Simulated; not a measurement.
# CH₆ClNSi: trial inputs and their diagnosis

3 inputs were typed for CH₆ClNSi. Each is run as it stands; the log then has to tell whether the result can be used.

Method: the settings change from run to run; program: unnamed code, Gaussian basis.

**1. The relaxed structure**

The structure was relaxed beforehand with PBE0-D4 in a triple-zeta def2 set.

SMILES `N[SiH2]CCl`, 10 atoms, charge 0, spin multiplicity 1.

Atoms are counted from 1 here; the program's logs count them from 0.

Bond lengths: N1–Si2 1.711 Å, N1–H5 1.007 Å, N1–H6 1.007 Å, Si2–C3 1.888 Å, Si2–H7 1.484 Å, Si2–H8 1.488 Å, C3–Cl4 1.790 Å, C3–H9 1.091 Å, C3–H10 1.091 Å. Angles: Si2–N1–H5 120.0°, Si2–N1–H6 120.4°, H5–N1–H6 111.3°, N1–Si2–C3 115.1°, N1–Si2–H7 109.3°, N1–Si2–H8 107.6°, C3–Si2–H7 106.4°, C3–Si2–H8 107.2°, H7–Si2–H8 111.3°, Si2–C3–Cl4 108.7°, Si2–C3–H9 112.6°, Si2–C3–H10 112.3°, Cl4–C3–H9 107.2°, Cl4–C3–H10 107.4°, H9–C3–H10 108.5°.

Coordinates:

```mol
CH6ClNSi
  3D, bonds by distance, orders not assigned

 10  9  0  0  0  0  0  0  0  0999 V2000
   -1.4391    0.2968   -0.8483 N   0  0
   -0.4060   -0.6269    0.1545 Si  0  0
    1.2275    0.2068    0.6039 C   0  0
    2.0992    0.6131   -0.9062 Cl  0  0
   -1.1526    0.5333   -1.7846 H   0  0
   -2.0231    1.0150   -0.4529 H   0  0
   -0.0545   -1.8923   -0.5356 H   0  0
   -1.1312   -0.8891    1.4275 H   0  0
    1.0858    1.1378    1.1545 H   0  0
    1.8773   -0.4457    1.1899 H   0  0
  1  2  8  0
  2  3  8  0
  3  4  8  0
  1  5  8  0
  1  6  8  0
  2  7  8  0
  2  8  8  0
  3  9  8  0
  3 10  8  0
M  END
```

**2. Try 1**

Contents of in.yaml:

```yaml
crystal:
  periodic: [false, false, false]
  atoms:
    - {symbol: N, position_ang: [-1.439099, 0.296824, -0.848251]}
    - {symbol: Si, position_ang: [-0.405997, -0.626884, 0.154545]}
    - {symbol: C, position_ang: [1.227510, 0.206843, 0.603928]}
    - {symbol: Cl, position_ang: [2.099177, 0.613135, -0.906208]}
    - {symbol: H, position_ang: [-1.152620, 0.533287, -1.784597]}
    - {symbol: H, position_ang: [-2.023128, 1.014951, -0.452873]}
    - {symbol: H, position_ang: [-0.054482, -1.892347, -0.535648]}
    - {symbol: H, position_ang: [-1.131227, -0.889057, 1.427525]}
    - {symbol: H, position_ang: [1.085779, 1.137815, 1.154525]}
    - {symbol: H, position_ang: [1.877287, -0.445667, 1.189855]}
basis:
  gaussian: {orbitals: aug-pcseg-2}
hamiltonian: {xc: {name: B2GP-PLYP}, pseudopotentials: {relativity: scalar}}
accuracy: high
output: {forces: true}
```

Command:

```bash
> dft run in.yaml --threads 2 --pin off --events-out ev --progress --plain --max-ram 4352MiB
```

The program printed:

```text
Functional definition: B2GP-PLYP
  name "B2GP-PLYP"
  cite "Karton, Tarnopolsky, Lamère, Schatz & Martin, J. Phys. Chem. A 112, 12868 (2008) doi:10.1021/jp801805p"
  cite "Becke, Phys. Rev. A 38, 3098 (1988) doi:10.1103/PhysRevA.38.3098"
  cite "Lee, Yang & Parr, Phys. Rev. B 37, 785 (1988) doi:10.1103/PhysRevB.37.785"
  parameter a = 0.65
  parameter c = 0.36
  exchange = (1 - a)*b88_x + a*exact_x
  correlation = (1 - c)*lyp_c + c*(mp2_os + mp2_ss)
5045 factors; integrals over basis functions are off by at most 3.7e-9 eV
Error: with its mean field the run needs 4.36 GiB of memory, and 4.25 GiB are given
refused for memory
```

It took 18 s on 2 threads of Intel Xeon 6975P-C, shared host; peak memory 2.5 GiB.

**Diagnosis.** It says: «with its mean field the run needs 4.36 GiB of memory, and 4.25 GiB are given» The job doesn't fit into the memory allowed. It asks for 4.36 GiB, and 4.25 GiB are there. The cure: raise the memory limit.

**3. Try 2**

Contents of in.yaml:

```yaml
crystal:
  periodic: [false, false, false]
  atoms:
    - {symbol: N, position_ang: [-1.439099, 0.296824, -0.848251]}
    - {symbol: Si, position_ang: [-0.405997, -0.626884, 0.154545]}
    - {symbol: C, position_ang: [1.227510, 0.206843, 0.603928]}
    - {symbol: Cl, position_ang: [2.099177, 0.613135, -0.906208]}
    - {symbol: H, position_ang: [-1.152620, 0.533287, -1.784597]}
    - {symbol: H, position_ang: [-2.023128, 1.014951, -0.452873]}
    - {symbol: H, position_ang: [-0.054482, -1.892347, -0.535648]}
    - {symbol: H, position_ang: [-1.131227, -0.889057, 1.427525]}
    - {symbol: H, position_ang: [1.085779, 1.137815, 1.154525]}
    - {symbol: H, position_ang: [1.877287, -0.445667, 1.189855]}
basis:
  gaussian: {orbitals: aug-cc-pVDZ, final_grid: {core_spheres: 1, valence_spheres: 1, degree: 1}}
hamiltonian: {xc: {name: r2SCAN}}
```

Same command.

The program printed, cut to the lines that bear on the results:

```text
Functional definition: r2SCAN
  name "r2SCAN"
  cite "Furness, Kaplan, Ning, Perdew & Sun, J. Phys. Chem. Lett. 11, 8208 (2020) doi:10.1021/acs.jpclett.0c02405"
  cite "Furness, Kaplan, Ning, Perdew & Sun, J. Phys. Chem. Lett. 11, 9248 (2020) doi:10.1021/acs.jpclett.0c03077"
  parent r2scan
[...]
1514 factors; their error is unknown
[...]
a density is far from that of the atoms, so the factors are made again for it
1892 factors; integrals over basis functions are off by at most 1.7e-4 eV
[...]
mean field -23192.29862413 eV, -852.3012541323 hartree, gradient 5.9e-5 eV, S^2 0.000000; 5 other end points of the search recorded, 0 dependent functions left out
reference -23192.29862497 eV, -852.3012541629 hartree; 25, 25 occupied and 129, 129 virtual orbitals, 1892 factors
Total energy: -23192.29862497 eV, -852.3012541629 hartree
```

It took 19 s on 2 threads of Intel Xeon 6975P-C, shared host.

Diagnosis: The run converged, but a converged run isn't a right one. The integration grid is far too coarse. Its energy carries the error of the grid. Fix: drop final_grid and take the default grid.

**4. Try 3**

Contents of in.yaml:

```yaml
crystal:
  periodic: [false, false, false]
  atoms:
    - {symbol: N, position_ang: [-1.439099, 0.296824, -0.848251]}
    - {symbol: Si, position_ang: [-0.405997, -0.626884, 0.154545]}
    - {symbol: C, position_ang: [1.227510, 0.206843, 0.603928]}
    - {symbol: Cl, position_ang: [2.099177, 0.613135, -0.906208]}
    - {symbol: H, position_ang: [-1.152620, 0.533287, -1.784597]}
    - {symbol: H, position_ang: [-2.023128, 1.014951, -0.452873]}
    - {symbol: H, position_ang: [-0.054482, -1.892347, -0.535648]}
    - {symbol: H, position_ang: [-1.131227, -0.889057, 1.427525]}
    - {symbol: H, position_ang: [1.085779, 1.137815, 1.154525]}
    - {symbol: H, position_ang: [1.877287, -0.445667, 1.189855]}
basis:
  gaussian: {orbitals: def2-TZVPD}
magnetization: {spin_polarized: true, initial_magnetization: 1}
hamiltonian: {xc: {name: B97}}
output: {forces: true}
```

Launched as before.

The program printed:

```text
Error: a molecule whose nuclei and cores have a total charge of 50 cannot have a net charge of 0 together with 1 unpaired electrons
```

Run time: 0.05 s. Hardware: 2 threads of Intel Xeon 6975P-C, shared host.

What is wrong: Refused before any calculation. The number of unpaired electrons doesn't fit the electron count. Fix: make charge and initial_magnetization agree: an even electron count takes an even number of unpaired electrons.

**5. How the tries ended**

```csv
try,level,ended,cause,time
1,B2GP-PLYP/aug-pcseg-2,refused,the job doesn't fit into the memory allowed,18 s
2,r2SCAN/aug-cc-pVDZ,converged,the integration grid is far too coarse,19 s
3,B97/def2-TZVPD,refused,the number of unpaired electrons doesn't fit the electron count,0.05 s
```

2 refused, 1 converged. The dangerous case is the input that converges on a wrong geometry, charge, spin, basis or grid: often only a look at the input shows it.
